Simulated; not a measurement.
**GaGeO: what a guessed cell relaxes into**

Where does this trial cell of GaGeO go when cell and atoms are let free?

Method: DFT PBE, scalar-relativistic, plane waves, PAW.

## (1) The starting structure

Symmetry: P-6m2, No. 187, hexagonal system. Conventional cell: a = 3.944 Å, b = 3.944 Å, c = 3.461 Å, α = 90.00°, β = 90.00°, γ = 120.00°. Ga (site symmetry -6m2) has 3 Ge at 2.28 Å and 6 O at 2.86 Å as nearest neighbours. Ge (site symmetry -6m2) is surrounded by 3 Ga at 2.28 Å and 6 O at 2.86 Å. Around O (site symmetry -6m2) lie 6 Ge at 2.86 Å and 6 Ga at 2.86 Å.

Coordinates:

```
CELL_PARAMETERS angstrom
3.94354 0.00000 0.00000
-1.97177 3.41521 0.00000
0.00000 0.00000 3.46102
ATOMIC_POSITIONS crystal
Ga 0.33333 0.66667 0.50000
Ge 0.00000 0.00000 0.50000
O 0.66667 0.33333 0.00000
```

A structure generator made this guess: species swapped into a database cell of DyCuGe (P-6m2, No. 187), with O on the Dy sites, Ge on the Cu sites and Ga on the Ge sites. Lengths come from tabulated atomic sizes and are only a guess.

## (2) The guess as it stands, on a coarse mesh

input.yaml reads:

```yaml
crystal:
  lattice:
    - [3.94353971, 0.0, 0.0]
    - [-1.97176985, 3.41520557, 0.0]
    - [0.0, 0.0, 3.46102476]
  atoms:
    - { symbol: Ga, position: [0.33333333, 0.66666667, 0.5] }
    - { symbol: Ge, position: [0.0, 0.0, 0.5] }
    - { symbol: O, position: [0.66666667, 0.33333333, 0.0] }
basis:
  ecutwfc: 420
kpoints:
  mp_grid: { grid: [6, 6, 6] }
hamiltonian:
  xc: pbe
scf:
  occupations: { method: gaussian, width: 0.1 }
  lower_state_search: "off"
output:
  forces: true
  stress: true
  eigenvalues: true
```

Command:

```bash
dft run input.yaml --threads 1 --pin off --max-ram 2560MiB --backend cpu --events-out ev --progress --plain --runs-dir out
```

The log of the run, cut to the lines that bear on the results:

```text
Warning: RAYON_NUM_THREADS=1 ignored (pool sized by the plan → 1); use --threads N
[...]
Pseudopotentials: kind: paw
Pseudopotential: Ga, paw, valence charge 13, recommended cutoff 420 eV (normal), Ga.paw
Pseudopotential: Ge, paw, valence charge 14, recommended cutoff 420 eV (normal), Ge.paw
Pseudopotential: O, paw, valence charge 6, recommended cutoff 420 eV (normal), O.paw
Functional definition: PBE
[...]
Crystal: 3 atoms, lattice volume = 46.613 Å³
Basis set: ecut = 420 eV, 935 PW (Γ), exchange–correlation on 54×54×48 points (8 copies of the dense FFT grid, shifted against one another)
Bands: 21, of which v1, the nominal top of the filled ones, is band 17 counted from 1 (16 counted from 0)
Symmetry: 12 space group operations
[...]
SCF iter   7: F=-8641.558890 eV  HF=-8641.558890 eV  |F-HF|=2.37e-8  |Δ(HF+E_count)|=   9.03e-7  Δρ=1.06e-5  dr2=2.34e-8  ethr=3.03e-10  ⟨swp⟩=4.0  Hψ=2582  notcnv=0
[...]
SCF converged after 7 iterations
Free energy (F): -8641.558890 eV
[...]
E sigma→0 (E₀):  -8641.552476 eV
Entropy (-TS):   -0.012827 eV (-4.276 meV/atom)
Fermi energy:    8.593220 eV
[...]
--- Forces (eV/Å), atoms counted from 1 ---
  atom   1  Ga     0.00000000    -0.00000000    -0.00000000
  atom   2  Ge    -0.00000000     0.00000000     0.00000000
  atom   3  O     -0.00000000     0.00000000     0.00000000
[...]
--- Stress (GPa, compression-positive) ---
       14.597436      -0.000000       0.000000
       -0.000000      14.597436      -0.000000
        0.000000      -0.000000      -1.890717
  P = ⅓ Tr σ = 9.1014 GPa (91.014 kbar)
--- Band table (eV; the first three rows and the last of 28) ---
[... band rows left out ...]
[...]
```

Wall time 1.4 s (1 thread of Intel Xeon 6975P-C (Granite Rapids), shared host); peak memory 0.38 GiB.

From the probe: pressure 9.1 GPa, largest force 0.00 eV/Å, gap on this mesh none (metal). A guess like this is first relaxed loosely on the coarse mesh.

## (3) Rough relaxation on the coarse mesh

Edit input.yaml of step 2 so:

```diff
@@ -22 +22,6 @@
   eigenvalues: true
+relax:
+  adjacent_minimum: "off"
+  f_tol: 0.04
+  max_steps: 70
+  cell: { stress_tol: 0.4 }
```

Command:

```bash
dft run input.yaml --threads 1 --pin off --max-ram 2560MiB --backend cpu --events-out ev --progress --plain --runs-dir out
```

The log of the run:

```text
Warning: RAYON_NUM_THREADS=1 ignored (pool sized by the plan → 1); use --threads N
Engine: dft, x86_64-unknown-linux-gnu
[... 5 set-up lines as earlier in the session ...]
  parameter kappa = 0.804
  parameter beta = 0.06672455060314922
  exchange = pbe_x(kappa = kappa, mu = beta*pi^2/3)
  correlation = pbe_c(beta = beta)
Crystal: 3 atoms, lattice volume = 46.613 Å³
Basis set: ecut = 420 eV, 935 PW (Γ), exchange–correlation on 54×54×48 points (8 copies of the dense FFT grid, shifted against one another)
Bands: 21, of which v1, the nominal top of the filled ones, is band 17 counted from 1 (16 counted from 0)
[... 1 set-up line as earlier in the session ...]
Space group: P-6m2 (ITA 187), of the structure as read, at distance tolerance 3.6e-5 Å
k-points: 28 of 216 (time reversal used)
Non-local potential: Ga, projectors of the file, l = 0: 2, l = 1: 2, l = 2: 3, l = 3: 1
Non-local potential: Ge, projectors of the file, l = 0: 2, l = 1: 2, l = 2: 3, l = 3: 1
Non-local potential: O, projectors of the file, l = 0: 2, l = 1: 2, l = 2: 1
PAW form: soft (Blöchl's): semilocal exchange-correlation on the pseudo side does not see the compensation charge
PAW one-centre angular grid: Ga, 590 points (default); XC on 64 Gauss nodes
PAW one-centre angular grid: Ge, 590 points (default); XC on 64 Gauss nodes
PAW one-centre angular grid: O, 110 points (default); XC on 64 Gauss nodes
Initial density: superposition of atomic densities (neutral atoms: chi_scale 0, normalization atom), corrected by the library's trained network
Initial wavefunctions: pseudopotential atomic-orbital guess
Functional: x = pbe(κ = 0.804, μ = 0.2195149727645171), c = pbe(β = 0.06672455060314922)
SCF iter   1: F=—  HF=-8641.560519 eV  |F-HF|=—  |Δ(HF+E_count)|=         —  Δρ=5.11e-3  dr2=4.58e-3  ethr=1.77e-3  ⟨swp⟩=5.3  Hψ=2583  notcnv=0
preconditioner: auto → none  [metal: Δε(μ)=0.066 eV  Ē_g=18.752 eV  σ=0.100 eV  W_gap=0.33  n_scr=8 (ndim 8)  ℏωp=31.2 eV  f_vac=0.000  D(μ)=2.56/eV (n_scr^D=20)  sad-step TF]
SCF iter   2: F=—  HF=-8641.559065 eV  |F-HF|=—  |Δ(HF+E_count)|=   1.45e-3  Δρ=2.69e-3  dr2=1.86e-3  ethr=1.39e-5  ⟨swp⟩=2.6  Hψ=1171  notcnv=0
SCF iter   3: F=—  HF=-8641.559226 eV  |F-HF|=—  |Δ(HF+E_count)|=   1.61e-4  Δρ=1.08e-3  dr2=2.87e-4  ethr=5.64e-6  ⟨swp⟩=2.0  Hψ=1039  notcnv=0
SCF iter   4: F=—  HF=-8641.558914 eV  |F-HF|=—  |Δ(HF+E_count)|=   3.12e-4  Δρ=3.10e-4  dr2=4.28e-5  ethr=8.71e-7  ⟨swp⟩=2.0  Hψ=995  notcnv=0
SCF iter   5: F=—  HF=-8641.558896 eV  |F-HF|=—  |Δ(HF+E_count)|=   1.75e-5  Δρ=1.32e-4  dr2=5.15e-6  ethr=1.30e-7  ⟨swp⟩=2.0  Hψ=1006  notcnv=0
SCF iter   6: F=—  HF=-8641.558890 eV  |F-HF|=—  |Δ(HF+E_count)|=   5.57e-6  Δρ=6.27e-5  dr2=1.02e-6  ethr=1.56e-8  ⟨swp⟩=2.0  Hψ=1032  notcnv=0
SCF iter   7: F=-8641.558890 eV  HF=-8641.558890 eV  |F-HF|=2.37e-8  |Δ(HF+E_count)|=   9.04e-7  Δρ=1.06e-5  dr2=2.34e-8  ethr=3.03e-10  ⟨swp⟩=4.0  Hψ=2572  notcnv=0
SCF 1 converged in 7 iterations: F = -8641.558890 eV  dr2 = 2.34e-8
relax step   1: F+E_penalty+E_count = -8641.55888962 eV  Δ(F+E_penalty+E_count) = +0.000e0 eV  max|allowed force component| = 1.264e-16 eV/Å  Δτ_max = 0.0000 Å  P = +9.101 GPa  Ω = 46.613 Å³  (7 SCF iters, dr2 threshold 1.00e-7 eV, accepted)
Crystal: 3 atoms, lattice volume = 47.659 Å³
Basis set: ecut = 420 eV, 911 PW (Γ), exchange–correlation on 54×54×48 points (8 copies of the dense FFT grid, shifted against one another)
Initial density: handed on by an earlier stage of this run
Initial wavefunctions: those handed on with the density
iter 1 solved again at ethr=1.06e-4 eV; its pass at ethr=3.10e-3 eV (dr2=3.49e-2 eV) is discarded
SCF iter   1: F=—  HF=-8641.769521 eV  |F-HF|=—  |Δ(HF+E_count)|=         —  Δρ=8.77e-3  dr2=3.53e-2  ethr=1.06e-4  ⟨swp⟩=1.9  Hψ=3800  notcnv=0
preconditioner: auto → none  [metal: Δε(μ)=0.070 eV  Ē_g=18.522 eV  σ=0.100 eV  W_gap=0.36  n_scr=8 (ndim 8)  ℏωp=30.9 eV  f_vac=0.000  D(μ)=4.23/eV (n_scr^D=46)]
SCF iter   2: F=—  HF=-8641.762179 eV  |F-HF|=—  |Δ(HF+E_count)|=   7.34e-3  Δρ=3.59e-3  dr2=6.14e-3  ethr=1.06e-4  ⟨swp⟩=1.4  Hψ=599  notcnv=0
SCF iter   3: F=—  HF=-8641.761379 eV  |F-HF|=—  |Δ(HF+E_count)|=   8.01e-4  Δρ=4.19e-4  dr2=7.50e-5  ethr=1.86e-5  ⟨swp⟩=2.0  Hψ=743  notcnv=0
SCF iter   4: F=—  HF=-8641.761384 eV  |F-HF|=—  |Δ(HF+E_count)|=   5.67e-6  Δρ=1.56e-4  dr2=7.31e-6  ethr=2.27e-7  ⟨swp⟩=2.0  Hψ=1044  notcnv=0
SCF iter   5: F=—  HF=-8641.761381 eV  |F-HF|=—  |Δ(HF+E_count)|=   3.13e-6  Δρ=4.96e-5  dr2=4.91e-7  ethr=2.22e-8  ⟨swp⟩=2.1  Hψ=1052  notcnv=0
SCF iter   6: F=-8641.761382 eV  HF=-8641.761382 eV  |F-HF|=4.50e-8  |Δ(HF+E_count)|=   9.99e-7  Δρ=1.26e-5  dr2=5.39e-8  ethr=9.09e-10  ⟨swp⟩=7.0  Hψ=3040  notcnv=0
SCF 2 converged in 6 iterations: F = -8641.761382 eV  dr2 = 5.39e-8
relax step   2: F+E_penalty+E_count = -8641.76138200 eV  Δ(F+E_penalty+E_count) = -2.025e-1 eV  max|allowed force component| = 3.362e-16 eV/Å  Δτ_max = 0.0000 Å  P = +3.063 GPa  Ω = 47.659 Å³  energy of the carried Pulay correction = -1.754e-3 eV  (6 SCF iters, dr2 threshold 3.00e-7 eV, accepted)
Crystal: 3 atoms, lattice volume = 47.638 Å³
Basis set: ecut = 420 eV, 905 PW (Γ), exchange–correlation on 54×54×48 points (8 copies of the dense FFT grid, shifted against one another)
iter 1 solved again at ethr=7.84e-5 eV; its pass at ethr=3.10e-3 eV (dr2=2.59e-2 eV) is discarded
SCF iter   1: F=—  HF=-8641.825889 eV  |F-HF|=—  |Δ(HF+E_count)|=         —  Δρ=6.91e-3  dr2=2.65e-2  ethr=7.84e-5  ⟨swp⟩=1.7  Hψ=3842  notcnv=0
preconditioner: auto → none  [metal: Δε(μ)=0.027 eV  Ē_g=18.432 eV  σ=0.100 eV  W_gap=0.15  n_scr=8 (ndim 8)  ℏωp=30.9 eV  f_vac=0.000  D(μ)=5.08/eV (n_scr^D=70)]
SCF iter   2: F=—  HF=-8641.818390 eV  |F-HF|=—  |Δ(HF+E_count)|=   7.50e-3  Δρ=2.09e-3  dr2=1.95e-3  ethr=7.84e-5  ⟨swp⟩=2.0  Hψ=716  notcnv=0
SCF iter   3: F=—  HF=-8641.818112 eV  |F-HF|=—  |Δ(HF+E_count)|=   2.78e-4  Δρ=3.79e-4  dr2=6.14e-5  ethr=5.91e-6  ⟨swp⟩=2.1  Hψ=864  notcnv=0
SCF iter   4: F=—  HF=-8641.818089 eV  |F-HF|=—  |Δ(HF+E_count)|=   2.28e-5  Δρ=9.88e-5  dr2=3.71e-6  ethr=1.86e-7  ⟨swp⟩=2.1  Hψ=995  notcnv=0
SCF iter   5: F=—  HF=-8641.818088 eV  |F-HF|=—  |Δ(HF+E_count)|=   7.27e-7  Δρ=3.05e-5  dr2=2.55e-7  ethr=1.12e-8  ⟨swp⟩=2.0  Hψ=1066  notcnv=0
SCF iter   6: F=-8641.818088 eV  HF=-8641.818088 eV  |F-HF|=4.07e-9  |Δ(HF+E_count)|=   1.97e-7  Δρ=8.44e-6  dr2=1.66e-8  ethr=7.74e-10  ⟨swp⟩=7.1  Hψ=3108  notcnv=0
SCF 3 converged in 6 iterations: F = -8641.818088 eV  dr2 = 1.66e-8
relax step   3: F+E_penalty+E_count = -8641.81808779 eV  Δ(F+E_penalty+E_count) = -5.671e-2 eV  max|allowed force component| = 1.172e-16 eV/Å  Δτ_max = 0.0000 Å  P = +1.016 GPa  Ω = 47.638 Å³  energy of the carried Pulay correction = -1.601e-3 eV  (6 SCF iters, dr2 threshold 3.00e-7 eV, accepted)
[... 11 lines left out ...]
relax step   4: F+E_penalty+E_count = -8641.87857880 eV  Δ(F+E_penalty+E_count) = -6.049e-2 eV  max|allowed force component| = 7.401e-17 eV/Å  Δτ_max = 0.0000 Å  P = -0.926 GPa  Ω = 47.015 Å³  energy of the carried Pulay correction = -3.055e-4 eV  (6 SCF iters, dr2 threshold 3.00e-7 eV, accepted)
[... 11 lines left out ...]
relax step   5: F+E_penalty+E_count = -8641.88091714 eV  Δ(F+E_penalty+E_count) = -2.338e-3 eV  max|allowed force component| = 3.238e-16 eV/Å  Δτ_max = 0.0000 Å  P = +0.110 GPa  Ω = 46.059 Å³  energy of the carried Pulay correction = +1.513e-3 eV  (6 SCF iters, dr2 threshold 3.00e-7 eV, accepted)
[... 11 lines left out ...]
relax step   6: F+E_penalty+E_count = -8641.88213347 eV  Δ(F+E_penalty+E_count) = -1.216e-3 eV  max|allowed force component| = 8.018e-17 eV/Å  Δτ_max = 0.0000 Å  P = -0.002 GPa  Ω = 46.344 Å³  energy of the carried Pulay correction = +9.556e-4 eV  (6 SCF iters, dr2 threshold 3.00e-7 eV, accepted)
[... 11 lines left out ...]
relax step   7: F+E_penalty+E_count = -8641.89549004 eV  Δ(F+E_penalty+E_count) = -1.336e-2 eV  max|allowed force component| = 8.018e-17 eV/Å  Δτ_max = 0.0000 Å  P = +0.403 GPa  Ω = 46.344 Å³  stress off target by 6.81e-1 GPa  SCF on the basis re-selected at this cell (its energy is not comparable with the rows above)  (6 SCF iters)
[... 14 lines left out ...]
relax step   8: F+E_penalty+E_count = -8641.89590367 eV  Δ(F+E_penalty+E_count) = -4.136e-4 eV  max|allowed force component| = 1.357e-16 eV/Å  Δτ_max = 0.0000 Å  P = +0.016 GPa  Ω = 46.479 Å³  energy of the carried Pulay correction = -2.195e-4 eV  (6 SCF iters, dr2 threshold 3.00e-7 eV, accepted)
Basis set: ecut = 420 eV, 915 PW (Γ), exchange–correlation on 60×60×40 points (8 copies of the dense FFT grid, shifted against one another)
iter 1 solved again at ethr=1.20e-7 eV; its pass at ethr=3.10e-3 eV (dr2=3.96e-5 eV) is discarded
SCF iter   1: F=—  HF=-8641.895996 eV  |F-HF|=—  |Δ(HF+E_count)|=         —  Δρ=2.33e-4  dr2=5.81e-7  ethr=1.20e-7  ⟨swp⟩=2.9  Hψ=3857  notcnv=0
preconditioner: auto → none  [insulator: Δε(μ)=0.104 eV  Ē_g=18.440 eV  σ=0.100 eV  W_gap=0.54  n_scr=8 (ndim 8)  ℏωp=31.3 eV  f_vac=0.000  D(μ)=2.17/eV (n_scr^D=20)  ε∞_Penn≈3.9]
SCF iter   2: F=—  HF=-8641.896112 eV  |F-HF|=—  |Δ(HF+E_count)|=   1.17e-4  Δρ=1.16e-4  dr2=1.36e-7  ethr=1.76e-9  ⟨swp⟩=2.0  Hψ=905  notcnv=0
SCF iter   3: F=—  HF=-8641.896152 eV  |F-HF|=—  |Δ(HF+E_count)|=   3.93e-5  Δρ=5.06e-6  dr2=1.78e-9  ethr=4.12e-10  ⟨swp⟩=2.0  Hψ=884  notcnv=0
iter 4 did not close the SCF: its close was put off for the readings that it lacked (scf_convergence_deferred on its scf_iter line)
SCF iter   4: F=-8641.896152 eV  HF=-8641.896152 eV  |F-HF|=2.11e-10  |Δ(HF+E_count)|=   5.63e-8  Δρ=6.59e-7  dr2=8.66e-11  ethr=5.39e-12  ⟨swp⟩=2.0  Hψ=1038  notcnv=0
iter 5 did not close the SCF: its close was put off for the readings that it lacked (scf_convergence_deferred on its scf_iter line)
SCF iter   5: F=-8641.896152 eV  HF=-8641.896152 eV  |F-HF|=1.82e-12  |Δ(HF+E_count)|=  3.00e-10  Δρ=2.03e-7  dr2=1.39e-11  ethr=1.00e-12  ⟨swp⟩=2.6  Hψ=1051  notcnv=0
SCF iter   6: F=-8641.896152 eV  HF=-8641.896152 eV  |F-HF|=0.00e0  |Δ(HF+E_count)|=  1.27e-11  Δρ=9.23e-8  dr2=2.57e-12  ethr=1.00e-12  ⟨swp⟩=2.0  Hψ=1446  notcnv=0
SCF 9 converged in 6 iterations: F = -8641.896152 eV  dr2 = 2.57e-12
relax step   9: F+E_penalty+E_count = -8641.89615171 eV  Δ(F+E_penalty+E_count) = -2.480e-4 eV  max|allowed force component| = 8.905e-17 eV/Å  Δτ_max = 0.0000 Å  P = +0.022 GPa  Ω = 46.479 Å³  stress off target by 3.17e-2 GPa  SCF on the basis re-selected at this cell (its energy is not comparable with the rows above)  (6 SCF iters)
basis re-selected at this cell: Δ(F+E_penalty+E_count) = -2.480e-4 eV, ΔP = +0.007 GPa vs the last step (what re-selecting the basis moved, of the pressure what is left beyond the Pulay correction that the steps carried, after the strain that the cell walked since its last selection, with what the two solves' SCF thresholds leave and, on support functions, any second-order correction that the steps lacked; it is no measure of the basis error at this ecutwfc). The dense FFT grid was sized anew with the basis: this SCF ran on 30×30×20 points, the steps before it on 30×30×24, so part of this shift can come from that change (see relax.cell in the input reference). This SCF's stress stands 3.17e-2 GPa from its target on what of the cell is left free (relax.cell.stress_tol is 4.00e-1 GPa) and its largest allowed force component is 8.90e-17 eV/Å (relax.f_tol is 4.00e-2 eV/Å): within both
SCF converged after 6 iterations
Free energy (F): -8641.896152 eV
Harris-Foulkes:  -8641.896152 eV  (|F-HF|=0.00e0)
Internal energy: -8641.885279 eV  (E = F + TS)
E sigma→0 (E₀):  -8641.890715 eV
Entropy (-TS):   -0.010873 eV (-3.624 meV/atom)
Fermi energy:    8.761183 eV
--- Per-component energies (eV) ---
  E_band       = -182.836218
  E_kinetic    = 393.962280
  E_local      = -4297.452855  (includes V_loc(G=0)·N_el)
  E_nonlocal   = 885.688670
  E_hartree    = 1897.179085
  E_xc         = -217.164648
  E_vxc        = -214.565020  (∫ρ·V_xc dr)
  E_paw        = -4157.814273  (= ΣΔE_a)
  E_vpaw       = -744.829945  (= ΣTr[D̂ρ^β])
  E_aug_tail   = 0.002483  (compensation charges beyond the density's cutoff)
  E_ewald      = -3146.286021
  E_smearing   = -0.010873  (= −TS)
  E_closure    = -0.000000  (closes the sum)
  Σ components = -8641.896152   (vs F -8641.896152, Δ=0.00e0)
--- Forces (eV/Å), atoms counted from 1 ---
  atom   1  Ga     0.00000000     0.00000000     0.00000000
  atom   2  Ge    -0.00000000    -0.00000000    -0.00000000
  atom   3  O     -0.00000000    -0.00000000    -0.00000000
  max |Σ_I F_I| component: 4.63e-17 eV/Å
--- Stress (GPa, compression-positive) ---
        0.031669       0.000000      -0.000000
        0.000000       0.031669      -0.000000
       -0.000000      -0.000000       0.002817
  P = ⅓ Tr σ = 0.0221 GPa (0.221 kbar)
--- Band table (eV; the first three rows and the last of 28) ---
  k-point 0: bands = ["-16.0933", "-16.0145", "-16.0145", "-16.0023", "-16.0023", "-8.1431", "-6.2708", "-6.1460", "-6.1460", "-6.0522", "-6.0522", "-1.4341", "6.0438", "6.0438", "7.3250", "7.7000", "7.7000", "7.8330", "14.2304", "15.4552", "15.4552"]
  k-point 1: bands = ["-16.0719", "-16.0136", "-16.0136", "-16.0098", "-16.0098", "-8.0058", "-6.2251", "-6.1412", "-6.1412", "-6.0744", "-6.0744", "-1.2017", "6.2371", "6.2371", "7.1828", "7.7869", "8.0636", "8.0636", "11.3261", "15.2415", "15.2415"]
  k-point 2: bands = ["-16.0291", "-16.0248", "-16.0248", "-16.0117", "-16.0117", "-7.7104", "-6.1399", "-6.1317", "-6.1317", "-6.1180", "-6.1180", "-0.6198", "6.0144", "6.6701", "6.6701", "8.3107", "8.9652", "8.9652", "9.1846", "14.5661", "14.7167"]
  k-point 27: bands = ["-16.0348", "-16.0333", "-16.0116", "-16.0111", "-16.0041", "-7.4998", "-6.1565", "-6.1395", "-6.0949", "-6.0779", "-6.0557", "1.8615", "3.9846", "4.5812", "4.8930", "5.4234", "9.2777", "10.0477", "10.2605", "15.8367", "15.8387"]
--- Relaxed structure (7 steps of the walk, 7 accepted, 2 SCFs on fresh bases) ---
  F+E_penalty+E_count = -8641.89615171 eV   max|allowed force component| = 8.905e-17 eV/Å   (the final SCF, on the basis selected at the relaxed cell)
  cell:  # Å, volume = 46.4790 Å³
    - [4.239816433654452, -3.103631975759902e-9, -4.5412513207521844e-18]
    - [-2.119908214139402, 3.671788740479312, 2.2706256574971744e-18]
    - [-3.9856028891868134e-18, 6.173830172683584e-34, 2.98560449536356]
  atoms:
    - { symbol: Ga, position: [0.3333333333333333, 0.6666666666666665, 0.5] }
    - { symbol: Ge, position: [2.0222264416065976e-33, 6.234537015792678e-34, 0.5] }
    - { symbol: O, position: [0.6666666666666665, 0.3333333333333332, 1.925929944387236e-34] }
```

Run time: 15 s. Hardware: 1 thread of Intel Xeon 6975P-C (Granite Rapids), shared host; peak memory 0.4 GiB.

The steps of the relaxation:

```csv
step,energy from step 1 (eV/cell),largest force component (eV/Å),pressure (GPa),volume (Å³)
1,0.0000,0.0000,9.10,46.61
2,-0.2025,0.0000,3.06,47.66
3,-0.2592,0.0000,1.02,47.64
4,-0.3197,0.0000,-0.93,47.02
5,-0.3220,0.0000,0.11,46.06
6,-0.3232,0.0000,0.00,46.34
7,-0.3366,0.0000,0.40,46.34
8,-0.3370,0.0000,0.02,46.48
9,-0.3373,0.0000,0.02,46.48
```

Step 1 is the start. Steps 7, 9 each repeat the geometry before them on a plane-wave basis chosen anew, so the energy can jump there without any move.

|  | before | after | change |
| --- | --- | --- | --- |
| a (Å) | 3.944 | 4.240 | +7.5 % |
| b (Å) | 3.944 | 4.240 | +7.5 % |
| c (Å) | 3.461 | 2.986 | -13.7 % |
| volume (Å³/atom) | 15.54 | 15.49 | -0.3 % |
| shortest distance (Å) | 2.277 | 2.448 | +7.5 % |
| space group (0.01 Å) | P-6m2 | P-6m2 | same |

The run keeps the 12 symmetry operations of the start, so it could not have lowered the symmetry.

(Continued in part 2 of 3.)
